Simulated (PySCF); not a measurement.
**How the numerical set-up moves the result for SiPb (triplet)**

Aim: see how much the energy and properties of SiPb (triplet) depend on the numerical set-up.

Program: PySCF 2.14.0. Level of theory: each script names its method and basis. These are calculated values, not measurements.

5 further runs of the same task are left out: 5 that didn't finish.

### 1 The starting structure

SiPb (triplet): 2 atoms, charge 0, spin multiplicity 3.

Bond lengths: Si1–Pb2 2.510 Å.

### 2 Base script

input.py

```python
from pyscf import gto, dft

mol = gto.M(
    atom='Si 0 0 0; Pb 0 0 2.51',
    basis='lanl2dz',
    ecp={'Si': 'lanl2dz', 'Pb': 'lanl2dz'},
    charge=0,
    spin=2,
    symmetry=True,
    verbose=4,
)
mf = dft.UKS(mol, xc='lc_wpbe')
mf.kernel()
mf.dip_moment()
print('orbital energies (hartree):', [e[max(0, n-3):n+3].round(4) for e, n in zip(mf.mo_energy, mol.nelec)])
```

Launch:

```console
python input.py
```

The log of this run is left out.

It gives: E(SCF) = -7.269982 Eh, 11 cycles, ⟨S²⟩ = 2.001, μ = 2.66 D.

The bond length is a typed value, not an optimised one. The triplet is typed in the script; nothing here shows that it is the ground state.

### 3 Density fitting auto

Run 1 changes density fitting: none → auto.

input.py, as its differences from that of step 2:

```diff
@@ -12,2 +12,3 @@
 mf = dft.UKS(mol, xc='lc_wpbe')
+mf = mf.density_fit()
 mf.kernel()
```

Launch:

```console
python input.py
```

What it wrote:

```text
[lines on the frontier levels of each cycle are left out]
PySCF version 2.14.0

[INPUT] verbose = 4
[INPUT] num. atoms = 2
[INPUT] num. electrons = 8
[INPUT] charge = 0
[INPUT] spin (= nelec alpha-beta = 2S) = 2
[INPUT] symmetry True subgroup None
[INPUT] Mole.unit = angstrom
[INPUT] Symbol           X                Y                Z      unit          X                Y                Z       unit  Magmom
[INPUT]  1 Si     0.000000000000   0.000000000000   0.000000000000 AA    0.000000000000   0.000000000000   0.000000000000 Bohr   0.0
[INPUT]  2 Pb     0.000000000000   0.000000000000   2.510000000000 AA    0.000000000000   0.000000000000   4.743212572658 Bohr   0.0

nuclear repulsion = 3.37324118514741
point group symmetry = Coov
symmetry origin: [0.         0.         4.05149407]
symmetry axis x: [1. 0. 0.]
symmetry axis y: [0. 1. 0.]
symmetry axis z: [0. 0. 1.]
num. orbitals of irrep A1 = 8
num. orbitals of irrep E1x = 4
num. orbitals of irrep E1y = 4
number of shells = 8
number of NR pGTOs = 24
number of NR cGTOs = 16
basis = lanl2dz
ecp = {'Si': 'lanl2dz', 'Pb': 'lanl2dz'}

******** <class 'pyscf.df.df_jk.DFSymAdaptedUKS'> ********
method = DFSymAdaptedUKS
initial guess = minao
damping factor = 0
level_shift factor = 0
DIIS = <class 'pyscf.scf.diis.CDIIS'>
diis_start_cycle = 1
diis_space = 8
diis_damp = 0
SCF conv_tol = 1e-09
SCF conv_tol_grad = None
SCF max_cycles = 50
direct_scf = False
number electrons alpha = 5  beta = 3
XC library pyscf.dft.libxc version 7.0.0
    S. Lehtola, C. Steigemann, M. J.T. Oliveira, and M. A.L. Marques.,  SoftwareX 7, 1–5 (2018)
XC functionals = lc_wpbe
    O. A. Vydrov and G. E. Scuseria.,  J. Chem. Phys. 125, 234109 (2006)
radial grids:
    Treutler-Ahlrichs [JCP 102, 346 (1995); DOI:10.1063/1.469408] (M4) radial grids

becke partition: Becke, JCP 88, 2547 (1988); DOI:10.1063/1.454033
pruning grids: <function nwchem_prune>
grids dens level: 3
symmetrized grids: True
atomic radii adjust function: <function treutler_atomic_radii_adjust>
small_rho_cutoff = 0
Freeze 0 electrons in irreps []
    8 free electrons in irreps A1 E1x E1y
Set gradient conv threshold to 3.16228e-05
tot grids = 42408
ETB for Pb: l = 0, exps = 0.1888 * 2^n , n = 0..2
ETB for Pb: l = 1, exps = 0.1502680272047251 * 2^n , n = 0..3
ETB for Pb: l = 2, exps = 0.1196 * 2^n , n = 0..3
ETB for Si: l = 0, exps = 0.1862 * 2^n , n = 0..3
ETB for Si: l = 1, exps = 0.18154173073979438 * 2^n , n = 0..4
ETB for Si: l = 2, exps = 0.177 * 2^n , n = 0..4

WARN: Even tempered Gaussians are generated as DF auxbasis for  Pb Si

Create RSH-DF object <pyscf.df.df.DF object> for omega=0.4
******** <class 'pyscf.df.df.DF'> ********
auxbasis = auxmol.basis = {'Pb': [[0, [np.float64(0.7552), 1]], [0, [np.float64(0.3776), 1]], [0, [np.float64(0.1888), 1]], [1, [np.float64(1.2021442176378008), 1]], [1, [np.float64(0.6010721088189004), 1]], [1, [np.float64(0.3005360544094502), 1]], [1, [np.float64(0.1502680272047251), 1]], [2, [np.float64(0.9568), 1]], [2, [np.float64(0.4784), 1]], [2, [np.float64(0.2392), 1]], [2, [np.float64(0.1196), 1]]], 'Si': [[0, [np.float64(1.4896), 1]], [0, [np.float64(0.7448), 1]], [0, [np.float64(0.3724), 1]], [0, [np.float64(0.1862), 1]], [1, [np.float64(2.90466769183671), 1]], [1, [np.float64(1.452333845918355), 1]], [1, [np.float64(0.7261669229591775), 1]], [1, [np.float64(0.36308346147958875), 1]], [1, [np.float64(0.18154173073979438), 1]], [2, [np.float64(2.832), 1]], [2, [np.float64(1.416), 1]], [2, [np.float64(0.708), 1]], [2, [np.float64(0.354), 1]], [2, [np.float64(0.177), 1]]]}
ETB for Pb: l = 0, exps = 0.1888 * 2^n , n = 0..2
ETB for Pb: l = 1, exps = 0.1502680272047251 * 2^n , n = 0..3
ETB for Pb: l = 2, exps = 0.1196 * 2^n , n = 0..3
ETB for Si: l = 0, exps = 0.1862 * 2^n , n = 0..3
ETB for Si: l = 1, exps = 0.18154173073979438 * 2^n , n = 0..4
ETB for Si: l = 2, exps = 0.177 * 2^n , n = 0..4

WARN: Even tempered Gaussians are generated as DF auxbasis for  Pb Si

init E= -3.34978126456393

cycle= 1 E= -7.23376117118942  delta_E= -3.88  |g|= 0.212  |ddm|= 2.41
cycle= 2 E= -7.26133606905811  delta_E= -0.0276  |g|= 0.0871  |ddm|= 0.429
cycle= 3 E= -7.2693357859665  delta_E= -0.008  |g|= 0.0199  |ddm|= 0.188
cycle= 4 E= -7.27024803476404  delta_E= -0.000912  |g|= 0.00704  |ddm|= 0.0517
cycle= 5 E= -7.27044679338222  delta_E= -0.000199  |g|= 0.00305  |ddm|= 0.0318
cycle= 6 E= -7.27052040060175  delta_E= -7.36e-05  |g|= 0.000532  |ddm|= 0.0301
cycle= 7 E= -7.2705227451095  delta_E= -2.34e-06  |g|= 0.000149  |ddm|= 0.00608
cycle= 8 E= -7.27052286626489  delta_E= -1.21e-07  |g|= 6.58e-05  |ddm|= 0.00121
cycle= 9 E= -7.27052289777066  delta_E= -3.15e-08  |g|= 1.99e-05  |ddm|= 0.000753
cycle= 10 E= -7.27052290035484  delta_E= -2.58e-09  |g|= 2.72e-06  |ddm|= 0.000259
cycle= 11 E= -7.27052290037654  delta_E= -2.17e-11  |g|= 4.31e-07  |ddm|= 1.67e-05
Extra cycle  E= -7.27052290037685  delta_E= -3.09e-13  |g|= 1.5e-07  |ddm|= 1.19e-06
converged SCF energy = -7.27052290037685  <S^2> = 2.0011841  2S+1 = 3.0007893
Dipole moment(X, Y, Z, Debye):  0.00000,  0.00000,  2.64792
orbital energies (hartree): [array([-0.2957, -0.2957, -0.2825, -0.0264, -0.0264,  0.0898]), array([-0.6378, -0.4674, -0.2683, -0.0518, -0.0518,  0.0416])]
```

Run time: 1.5 s. Hardware: 1 thread, shared host.

This run: E(SCF) = -7.270523 Eh (-0.0147 eV from the base), 11 cycles, ⟨S²⟩ = 2.001, μ = 2.65 D.

### 4 Cartesian functions on

Run 2 changes Cartesian functions: off → on.

input.py, as its differences from that of step 2:

```diff
@@ -9,2 +9,3 @@
     symmetry=True,
+    cart=True,
     verbose=4,
```

Launch:

```console
python input.py
```

What it wrote (excerpt; [...] marks lines left out):

```text
[lines on the frontier levels of each cycle are left out]
WARN: This version does not support symmetry Coov for cartesian GTO basis. Its subgroup C2v is used
[... 10 set-up lines left out, the same as in an earlier log ...]
[INPUT] Cartesian GTO integrals (6d 10f)
[... 5 set-up lines left out, the same as in an earlier log ...]
point group symmetry = Coov, use subgroup C2v
[... 5 set-up lines left out, the same as in an earlier log ...]
num. orbitals of irrep B1 = 4
num. orbitals of irrep B2 = 4
[... 6 set-up lines left out, the same as in an earlier log ...]
******** <class 'pyscf.dft.uks_symm.SymAdaptedUKS'> ********
method = SymAdaptedUKS
[... 10 set-up lines left out, the same as in an earlier log ...]
direct_scf = True
direct_scf_tol = 1e-13
[... 15 set-up lines left out, the same as in an earlier log ...]
    8 free electrons in irreps A1 B1 B2
[... 2 set-up lines left out, the same as in an earlier log ...]
init E= -3.34167995651356

cycle= 1 E= -7.23260103205309  delta_E= -3.89  |g|= 0.209  |ddm|= 2.42
cycle= 2 E= -7.26083158127787  delta_E= -0.0282  |g|= 0.0871  |ddm|= 0.437
cycle= 3 E= -7.26881661150775  delta_E= -0.00799  |g|= 0.0197  |ddm|= 0.187
cycle= 4 E= -7.26971395925601  delta_E= -0.000897  |g|= 0.00693  |ddm|= 0.0515
cycle= 5 E= -7.26990578646026  delta_E= -0.000192  |g|= 0.00305  |ddm|= 0.031
cycle= 6 E= -7.26997957287457  delta_E= -7.38e-05  |g|= 0.000538  |ddm|= 0.0301
cycle= 7 E= -7.26998196279049  delta_E= -2.39e-06  |g|= 0.000151  |ddm|= 0.00611
cycle= 8 E= -7.2699820863341  delta_E= -1.24e-07  |g|= 6.62e-05  |ddm|= 0.00122
cycle= 9 E= -7.26998211821295  delta_E= -3.19e-08  |g|= 2.02e-05  |ddm|= 0.000756
cycle= 10 E= -7.26998212087502  delta_E= -2.66e-09  |g|= 2.66e-06  |ddm|= 0.000263
cycle= 11 E= -7.26998212089606  delta_E= -2.1e-11  |g|= 4.22e-07  |ddm|= 1.62e-05
Extra cycle  E= -7.26998212089636  delta_E= -2.95e-13  |g|= 1.46e-07  |ddm|= 1.15e-06
converged SCF energy = -7.26998212089636  <S^2> = 2.0011841  2S+1 = 3.0007893
Dipole moment(X, Y, Z, Debye):  0.00000,  0.00000,  2.65883
orbital energies (hartree): [array([-0.2956, -0.2956, -0.2823, -0.0262, -0.0262,  0.0905]), array([-0.6376, -0.4672, -0.268 , -0.0515, -0.0515,  0.0418])]
```

It took 1.5 s on 1 thread, shared host.

Result: E(SCF) = -7.269982 Eh (no change), 11 cycles, ⟨S²⟩ = 2.001, μ = 2.66 D.

### 5 Integration grid (99, 590)

Run 3 changes integration grid: default → (99, 590).

input.py, as its differences from that of step 2:

```diff
@@ -12,2 +12,3 @@
 mf = dft.UKS(mol, xc='lc_wpbe')
+mf.grids.atom_grid = (99, 590)
 mf.kernel()
```

Launch:

```console
python input.py
```

What it wrote (excerpt; [...] marks lines left out):

```text
[lines on the frontier levels of each cycle are left out]
[... 55 set-up lines left out, the same as in an earlier log ...]
User specified grid scheme (99, 590)
[... 4 set-up lines left out, the same as in an earlier log ...]
tot grids = 58816
init E= -3.34168935942965

cycle= 1 E= -7.23262578956745  delta_E= -3.89  |g|= 0.209  |ddm|= 2.42
cycle= 2 E= -7.26083923840528  delta_E= -0.0282  |g|= 0.0871  |ddm|= 0.437
cycle= 3 E= -7.26881762740952  delta_E= -0.00798  |g|= 0.0197  |ddm|= 0.187
cycle= 4 E= -7.26971435952662  delta_E= -0.000897  |g|= 0.00693  |ddm|= 0.0515
cycle= 5 E= -7.26990608684992  delta_E= -0.000192  |g|= 0.00305  |ddm|= 0.0309
cycle= 6 E= -7.26997985490422  delta_E= -7.38e-05  |g|= 0.000538  |ddm|= 0.0301
cycle= 7 E= -7.26998222698113  delta_E= -2.37e-06  |g|= 0.000151  |ddm|= 0.00611
cycle= 8 E= -7.26998235041327  delta_E= -1.23e-07  |g|= 6.62e-05  |ddm|= 0.00121
cycle= 9 E= -7.26998238226859  delta_E= -3.19e-08  |g|= 2.02e-05  |ddm|= 0.000756
cycle= 10 E= -7.26998238492859  delta_E= -2.66e-09  |g|= 2.65e-06  |ddm|= 0.000263
cycle= 11 E= -7.26998236990261  delta_E= 1.5e-08  |g|= 4.1e-07  |ddm|= 1.62e-05
cycle= 12 E= -7.26998236990296  delta_E= -3.5e-13  |g|= 2.76e-08  |ddm|= 1.75e-06
Extra cycle  E= -7.26998236990296  delta_E=    0  |g|= 1.07e-08  |ddm|= 1.01e-07
converged SCF energy = -7.26998236990296  <S^2> = 2.0011842  2S+1 = 3.0007894
Dipole moment(X, Y, Z, Debye):  0.00000,  0.00000,  2.65882
orbital energies (hartree): [array([-0.2956, -0.2956, -0.2823, -0.0262, -0.0262,  0.0905]), array([-0.6376, -0.4672, -0.268 , -0.0515, -0.0515,  0.0418])]
```

Run time: 2 s. Hardware: 1 thread, shared host.

This run: E(SCF) = -7.269982 Eh (no change), 12 cycles, ⟨S²⟩ = 2.001, μ = 2.66 D.

### 6 All runs together

| run | E(SCF) (hartree) | from base (eV) | cycles | gap, α spin (eV) | SCF dipole (D) | functions |
| --- | --- | --- | --- | --- | --- | --- |
| base | -7.269982 | 0 | 11 | 6.97 | 2.66 | 16 |
| density fitting auto | -7.270523 | -0.0147 | 11 | 6.97 | 2.65 | 16 |
| Cartesian functions on | -7.269982 | 0.0000 | 11 | 6.97 | 2.66 | 16 |
| integration grid (99, 590) | -7.269982 | 0.0000 | 12 | 6.97 | 2.66 | 16 |

Wall time on 1 thread, shared host, start-up included: base 1.6 s; density fitting auto 1.5 s; Cartesian functions on 1.5 s; integration grid (99, 590) 2 s.

What this shows: With Cartesian functions on or integration grid (99, 590) the SCF ends at the base energy. The basis has no d shells, so the Cartesian switch can't act. With Cartesian functions on, integration grid (99, 590) the path hardly changes: 11 to 12 cycles against 11.
